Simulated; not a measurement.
# Ir3W: a trial structure relaxed, part 2 of 2

Where does Ir3W go from the start given, structure listed in a database for this formula (P6_3/mmc, No. 194)?

DFT PBE, scalar-relativistic, plane waves, PAW. Earlier steps stand in the parts before.

### Step 4. Relaxing cell and atoms

The input, input.yaml:

```yaml
crystal:
  lattice:
    - [5.5417279076, 0.0, 0.0]
    - [-2.7708639538, 4.7992771488, 0.0]
    - [0.0, 0.0, 4.4332529177]
  atoms:
    - { symbol: Ir, position: [0.6670459281, 0.833522964, 0.75] }
    - { symbol: Ir, position: [0.3329540719, 0.166477036, 0.25] }
    - { symbol: Ir, position: [0.833522964, 0.166477036, 0.25] }
    - { symbol: Ir, position: [0.166477036, 0.3329540719, 0.75] }
    - { symbol: Ir, position: [0.166477036, 0.833522964, 0.75] }
    - { symbol: Ir, position: [0.833522964, 0.6670459281, 0.25] }
    - { symbol: W, position: [0.6666666667, 0.3333333333, 0.75] }
    - { symbol: W, position: [0.3333333333, 0.6666666667, 0.25] }
basis:
  ecutwfc: 420
kpoints:
  mp_grid: { grid: [12, 12, 8] }
hamiltonian:
  xc: pbe
scf:
  occupations: { method: gaussian, width: 0.1 }
output:
  forces: true
  stress: true
  eigenvalues: true
relax:
  adjacent_minimum: "off"
  f_tol: 0.01
  max_steps: 80
  cell: { stress_tol: 0.05 }
```

The run is started by

```bash
$ dft run input.yaml --threads 1 --pin off --max-ram 2560MiB --backend cpu --events-out ev --progress --plain --runs-dir out
```

Standard output (excerpt; [...] marks lines left out):

```text
Warning: RAYON_NUM_THREADS=1 ignored (pool sized by the plan → 1); use --threads N
[...]
Pseudopotentials: kind: paw
Pseudopotential: Ir, paw, valence charge 17, recommended cutoff 420 eV (normal), Ir.paw
Pseudopotential: W, paw, valence charge 14, recommended cutoff 420 eV (normal), W.paw
Functional definition: PBE
[...]
Crystal: 8 atoms, lattice volume = 117.908 Å³
Basis set: ecut = 420 eV, 2307 PW (Γ), exchange–correlation on 80×80×60 points (8 copies of the dense FFT grid, shifted against one another)
Bands: 78, of which v1, the nominal top of the filled ones, is band 65 counted from 1 (64 counted from 0)
Symmetry: 24 space group operations
Space group: P63/mmc (ITA 194), of the structure as read, at distance tolerance 4.9e-5 Å
k-points: 95 of 1152
[...]
SCF iter   1: F=—  HF=-92384.329808 eV  |F-HF|=—  |Δ(HF+E_count)|=         —  Δρ=8.10e-3  dr2=2.88e-2  ethr=1.77e-3  ⟨swp⟩=5.0  Hψ=24129  notcnv=0
[...]
--- Relaxed structure (3 steps of the walk, 2 accepted, 1 SCFs on fresh bases) ---
  F+E_penalty+E_count = -92384.34609292 eV   max|allowed force component| = 9.186e-4 eV/Å   (the final SCF, on the basis selected at the relaxed cell)
  cell:  # Å, volume = 117.8034 Å³
    - [5.544276445501082, 0.0, 0.0]
    - [-2.772138222750541, 4.801484247407628, 0.0]
    - [0.0, 0.0, 4.425246992610971]
  atoms:
    - { symbol: Ir, position: [0.6671286729079131, 0.8335643364539564, 0.7500000000000001] }
    - { symbol: Ir, position: [0.3328713270920868, 0.1664356635460434, 0.25] }
    - { symbol: Ir, position: [0.8335643364539568, 0.1664356635460434, 0.25] }
    - { symbol: Ir, position: [0.1664356635460434, 0.3328713270920868, 0.7500000000000001] }
    - { symbol: Ir, position: [0.16643566354604328, 0.8335643364539564, 0.7500000000000001] }
    - { symbol: Ir, position: [0.8335643364539568, 0.6671286729079133, 0.25] }
    - { symbol: W, position: [0.6666666666666667, 0.3333333333333333, 0.7500000000000001] }
    - { symbol: W, position: [0.3333333333333333, 0.6666666666666667, 0.25] }
```

It took 1.7 min on 1 thread of INTEL XEON PLATINUM 8581C at 2.30GHz (Emerald Rapids), shared host; peak memory 0.88 GiB.

Relaxation path:

| step | E - E(step 1) (eV/cell) | largest force component (eV/Å) | pressure (GPa) | volume (Å³) |
| --- | --- | --- | --- | --- |
| 1 | 0.0000 | 0.0143 | -0.35 | 117.91 |
| 2 | 0.0012 | 0.0284 | 0.80 | 117.55 |
| 3 | -0.0008 | 0.0009 | -0.02 | 117.80 |
| 4 | -0.0007 | 0.0009 | -0.02 | 117.80 |

Step 1 is the start. Step 4 repeats the geometry before it on a plane-wave basis chosen anew for that cell, so its energy need not be comparable with the rows above. Step 2 was tried and not accepted.

|  | before | after | change |
| --- | --- | --- | --- |
| a (Å) | 5.542 | 5.544 | 0.0 % |
| b (Å) | 5.542 | 5.544 | 0.0 % |
| c (Å) | 4.433 | 4.425 | -0.2 % |
| volume (Å³/atom) | 14.74 | 14.73 | -0.1 % |
| shortest distance (Å) | 2.733 | 2.730 | -0.1 % |
| space group (0.01 Å) | P6_3/mmc | P6_3/mmc | same |

Forces and stress were held to the start's 24 operations: a distortion of lower symmetry was not tested.

### Step 5. Results

What follows sums up all 2 parts. Changes of volume or cell count from the first structure of part 1.

Formation energies count from the elements, computed with the same settings in runs not shown here.

| quantity | value |
| --- | --- |
| cell | a = 5.544 Å, b = 5.544 Å, c = 4.425 Å, α = 90.00°, β = 90.00°, γ = 120.00° |
| space group | P6_3/mmc (No. 194) |
| volume | 14.73 Å³/atom |
| gap on the mesh | none (metal) |
| formation energy from the elements | -0.351 eV/atom |

In words: The space group stayed P6_3/mmc, and from the first guess the volume went from 14.52 to 14.73 Å³/atom. With -0.35 eV/atom it lies under the elements, which doesn't yet make it stable against other compounds of them. Spin-orbit coupling is left out for Ir, W.
